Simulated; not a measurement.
# C₄H₁₁BN₂: single points with varied inputs, part 2 of 2

Gaussian basis; the settings change from run to run. Earlier steps stand in the parts before.

**8. B3LYP5/def2-SVP**

File in.yaml:

```yaml
crystal:
  periodic: [false, false, false]
  atoms:
    - {symbol: C, position_ang: [1.434299, 0.603296, 0.974808]}
    - {symbol: C, position_ang: [0.270082, 0.135261, 0.183240]}
    - {symbol: N, position_ang: [0.264071, -0.480562, -0.986584]}
    - {symbol: C, position_ang: [1.332489, -1.160952, -1.642221]}
    - {symbol: B, position_ang: [-1.315539, -0.557291, -0.896983]}
    - {symbol: N, position_ang: [-1.019142, 0.195954, 0.464965]}
    - {symbol: C, position_ang: [-1.716692, 1.015285, 1.400270]}
    - {symbol: H, position_ang: [1.944969, -0.246926, 1.434888]}
    - {symbol: H, position_ang: [1.122432, 1.282984, 1.766659]}
    - {symbol: H, position_ang: [2.151134, 1.117918, 0.332662]}
    - {symbol: H, position_ang: [1.367200, -2.225261, -1.377802]}
    - {symbol: H, position_ang: [1.207673, -1.091801, -2.724810]}
    - {symbol: H, position_ang: [2.298473, -0.716017, -1.386457]}
    - {symbol: H, position_ang: [-1.897505, 0.118051, -1.714394]}
    - {symbol: H, position_ang: [-1.739690, -1.681223, -0.754507]}
    - {symbol: H, position_ang: [-2.140157, 1.906292, 0.921710]}
    - {symbol: H, position_ang: [-1.060441, 1.342516, 2.210867]}
    - {symbol: H, position_ang: [-2.541254, 0.453675, 1.845486]}
basis:
  gaussian: {orbitals: def2-SVP}
hamiltonian: {xc: {name: B3LYP5}}
```

Command:

```sh
> dft run in.yaml --threads 4 --pin off --events-out ev --progress --plain --max-ram 11315MiB
```

The log of the run:

```text
Functional definition: B3LYP5
  name "B3LYP5"
  cite "Stephens, Devlin, Chabalowski & Frisch, J. Phys. Chem. 98, 11623 (1994) doi:10.1021/j100096a001"
  cite "Becke, Phys. Rev. A 38, 3098 (1988) doi:10.1103/PhysRevA.38.3098"
  cite "Lee, Yang & Parr, Phys. Rev. B 37, 785 (1988) doi:10.1103/PhysRevB.37.785"
  cite "Vosko, Wilk & Nusair, Can. J. Phys. 58, 1200 (1980) doi:10.1139/p80-159"
  parameter a0 = 0.2
  parameter ax = 0.72
  parameter ac = 0.81
  exchange = (1 - a0 - ax)*slater_x + ax*b88_x + a0*exact_x
  correlation = (1 - ac)*vwn5_c + ac*lyp_c
1768 factors; their error is unknown
mean field evaluation 1: about -7962.9633 eV, gradient 6.4e1 eV
mean field evaluation 2: about -7959.3670 eV, gradient 7.6e1 eV
mean field evaluation 4: about -7973.1805 eV, gradient 3.3e0 eV
mean field evaluation 8: about -7973.2007 eV, gradient 1.6e-1 eV
mean field evaluation 16: about -7973.1610 eV, gradient 7.7e-5 eV
mean field -7973.16098375 eV, -293.0082617502 hartree, gradient 7.7e-5 eV, S^2 0.000000; 0 other end points of the search recorded, 0 dependent functions left out
reference -7973.16127220 eV, -293.0082723504 hartree; 27, 27 occupied and 126, 126 virtual orbitals, 1768 factors
Total energy: -7973.16127220 eV, -293.0082723504 hartree
```

Run time: 1.8 s. Hardware: 4 threads of Arm Neoverse V2, shared host.

**9. r2SCAN50/6-31G**

Set apart from the defaults: atoms shaken by 0.08 Å, high accuracy.

File in.yaml:

```yaml
crystal:
  periodic: [false, false, false]
  atoms:
    - {symbol: C, position_ang: [1.466910, 0.514279, 1.063192]}
    - {symbol: C, position_ang: [0.223887, 0.047674, 0.278058]}
    - {symbol: N, position_ang: [0.326506, -0.445179, -1.009783]}
    - {symbol: C, position_ang: [1.232910, -1.131919, -1.594402]}
    - {symbol: B, position_ang: [-1.211401, -0.509802, -0.927712]}
    - {symbol: N, position_ang: [-1.062615, 0.228983, 0.444302]}
    - {symbol: C, position_ang: [-1.820378, 0.975091, 1.437393]}
    - {symbol: H, position_ang: [2.098481, -0.241227, 1.441504]}
    - {symbol: H, position_ang: [1.047485, 1.325051, 1.774881]}
    - {symbol: H, position_ang: [2.039404, 1.072056, 0.423659]}
    - {symbol: H, position_ang: [1.265396, -2.343633, -1.504332]}
    - {symbol: H, position_ang: [1.208304, -1.176418, -2.744665]}
    - {symbol: H, position_ang: [2.297165, -0.680693, -1.352390]}
    - {symbol: H, position_ang: [-1.871119, 0.150116, -1.677416]}
    - {symbol: H, position_ang: [-1.757332, -1.749061, -0.803489]}
    - {symbol: H, position_ang: [-2.043500, 1.979925, 0.841781]}
    - {symbol: H, position_ang: [-1.284442, 1.375694, 2.231855]}
    - {symbol: H, position_ang: [-2.542288, 0.501397, 1.864246]}
basis:
  gaussian: {orbitals: 6-31G}
hamiltonian: {xc: {name: r2SCAN50}}
accuracy: high
output: {forces: true}
```

The command is unchanged.

The log of the run:

```text
Functional definition: r2SCAN50
  name "r2SCAN50"
  cite "Bursch, Neugebauer, Ehlert & Grimme, J. Chem. Phys. 156, 134105 (2022) doi:10.1063/5.0086040"
  cite "Furness, Kaplan, Ning, Perdew & Sun, J. Phys. Chem. Lett. 11, 8208 (2020) doi:10.1021/acs.jpclett.0c02405"
  cite "Furness, Kaplan, Ning, Perdew & Sun, J. Phys. Chem. Lett. 11, 9248 (2020) doi:10.1021/acs.jpclett.0c03077"
  parent r2scan
  parameter a = 0.5
  parameter k0 = 0.174
  parameter k1 = 0.065
  parameter a1 = 4.9479
  exchange = (1 - a)*r2scan_x(k0 = k0, k1 = k1, a1 = a1) + a*exact_x
  correlation = r2scan_c
2388 factors; integrals over basis functions are off by at most 3.8e-9 eV
mean field evaluation 1: about -7967.9930 eV, gradient 4.1e1 eV
mean field evaluation 2: about -7969.2275 eV, gradient 3.6e1 eV
mean field evaluation 4: about -7972.0820 eV, gradient 1.8e0 eV
mean field evaluation 8: about -7972.0699 eV, gradient 4.9e-2 eV
mean field evaluation 16: about -7972.0699 eV, gradient 4.4e-6 eV
mean field -7972.06994603 eV, -292.9681668536 hartree, gradient 2.9e-8 eV, S^2 0.000000; 0 other end points of the search recorded, 0 dependent functions left out
the calculation of the forces begins
reference -7972.06994643 eV, -292.9681668684 hartree; 27, 27 occupied and 58, 58 virtual orbitals, 2388 factors
Total energy: -7972.06994643 eV, -292.9681668684 hartree
Atom 0 at     1.466910     0.514279     1.063192 Å, force    -4.545427     1.419103     1.181737 eV/Å
Atom 1 at     0.223887     0.047674     0.278058 Å, force     3.554142     0.950016    -0.604522 eV/Å
Atom 2 at     0.326506    -0.445179    -1.009783 Å, force    -6.909537     3.260602     5.637138 eV/Å
Atom 3 at     1.232910    -1.131919    -1.594402 Å, force     8.131260    -5.488259    -5.136141 eV/Å
Atom 4 at    -1.211401    -0.509802    -0.927712 Å, force    -3.591315    -2.129349    -1.313341 eV/Å
Atom 5 at    -1.062615     0.228983     0.444302 Å, force     1.074770    -0.858713     1.548409 eV/Å
Atom 6 at    -1.820378     0.975091     1.437393 Å, force     4.348071     5.218199    -5.913941 eV/Å
Atom 7 at     2.098481    -0.241227     1.441504 Å, force     0.061023    -0.814937     1.001644 eV/Å
Atom 8 at     1.047485     1.325051     1.774881 Å, force     1.195304    -1.989679    -0.438774 eV/Å
Atom 9 at     2.039404     1.072056     0.423659 Å, force     1.483847     1.300662    -2.010164 eV/Å
Atom 10 at     1.265396    -2.343633    -1.504332 Å, force    -0.056311     2.662684     0.942154 eV/Å
Atom 11 at     1.208304    -1.176418    -2.744665 Å, force    -0.343988     1.048904     1.646115 eV/Å
Atom 12 at     2.297165    -0.680693    -1.352390 Å, force    -1.829976    -1.457632    -0.496449 eV/Å
Atom 13 at    -1.871119     0.150116    -1.677416 Å, force     0.177098    -0.000338    -0.368647 eV/Å
Atom 14 at    -1.757332    -1.749061    -0.803489 Å, force     1.224772     2.117398    -0.155119 eV/Å
Atom 15 at    -2.043500     1.979925     0.841781 Å, force    -0.801937    -2.337697     1.525052 eV/Å
Atom 16 at    -1.284442     1.375694     2.231855 Å, force     1.961456     0.175041     1.340401 eV/Å
Atom 17 at    -2.542288     0.501397     1.864246 Å, force    -5.133254    -3.076003     1.614448 eV/Å
Dipole moment:     0.544950     0.422575     0.695478 e Å
```

It took 8 s on 4 threads of Arm Neoverse V2, shared host.

Largest force 11.073 eV/Å, dipole 4.70 D.

**10. All runs side by side**

| level | charge | multiplicity | geometry | functions | energy (eV) | time |
| --- | --- | --- | --- | --- | --- | --- |
| r2SCAN50/cc-pVTZ-DK | -1 | 2 | relaxed | 364 | -7982.185 | 91 s |
| B3LYP/def2-mTZVP | 0 | 1 | relaxed | 166 | -7987.327 | 2.1 s |
| r2SCANh/cc-pVDZ | 0 | 3 | relaxed, point charge | 153 | -7975.578 | 28 s |
| BHLYP/aug-cc-pVTZ | 0 | 1 | scaled | 575 | -7979.026 | 12 s |
| HF/def2-TZVPD | 0 | 3 | relaxed | 358 | -7930.402 | 11 s |
| wB97X/def2-SVPD | 0 | 1 | relaxed | 228 | -7976.785 | 9.5 s |
| B3LYP5/def2-SVP | 0 | 1 | relaxed | 153 | -7973.161 | 1.8 s |
| r2SCAN50/6-31G | 0 | 1 | shaken | 85 | -7972.070 | 8 s |

**11. What came out**

This closing draws on all 2 parts.

```
                                         quantity                      value
                                             runs                          8
                                         quickest     B3LYP5/def2-SVP, 1.8 s
                                          slowest  r2SCAN50/cc-pVTZ-DK, 91 s
spread of total energies, same state and geometry                    14.2 eV
```

Run time spans a factor of 51, from B3LYP5/def2-SVP to r2SCAN50/cc-pVTZ-DK. The jobs differ in tasks and options as well as level. 
